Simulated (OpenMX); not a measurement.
The system is HfB.

```
Hf B
1.0
     0.00000    2.31000    2.31000
     2.31000    0.00000    2.31000
     2.31000    2.31000    0.00000
Hf B
1 1
Direct
  0.50000 0.50000 0.50000
  0.00000 0.00000 0.00000
```

```yaml
Program: OpenMX 3.8.5
Task: single point
Functional: PBE
Potentials_or_basis: OpenMX 2013 PBE set, Hf7.0-s3p2d2f1, B7.0-s2p2d1, grid cutoff 400 Ry
k_mesh: 11 × 11 × 11
Occupations: fermi-dirac, width 0.05 eV
Spin: no spin polarisation
```

On this cell: pressure 30.3 GPa; largest force zero by symmetry; band gap on the k mesh none (metal or under the smearing width).

The same run follows on a disturbed copy (atoms moved at random, drawn with an rms of 0.05 Å):

```xyz
2
Lattice="0.0000 2.3100 2.3100 2.3100 0.0000 2.3100 2.3100 2.3100 0.0000" Properties=species:S:1:pos:R:3 pbc="T T T"
Hf    2.3559    2.3221    2.3290
B    -0.0290   -0.0389   -0.0347
```

What does the disturbed cell give?

The energy (extrapolated to zero smearing) moves by +29.8 meV/atom; pressure 31.1 GPa; largest force 1.137 eV/Å; band gap on the k mesh none (metal or under the smearing width).

Forces in eV/Å, atoms in the order of the input:
```
Hf  -0.817 -0.545 -0.573
B    0.816  0.544  0.574
```

Caveats: the basis of atomic orbitals isn't converged, which shifts pressures, moduli and gaps; the pressure on the cell as given is tens of GPa (some runs).

Timing: of two timed runs behind this (PBE single point; inputs of 2 atoms), the shorter needed 7.2 min of wall time and the longer 11 min, on one thread of Intel Xeon Platinum 8259CL (Skylake/Cascade Lake). Launch command: `openmx HfB.dat -nt 1 > HfB.std`. The hosts were shared with other jobs, which can slow a run.
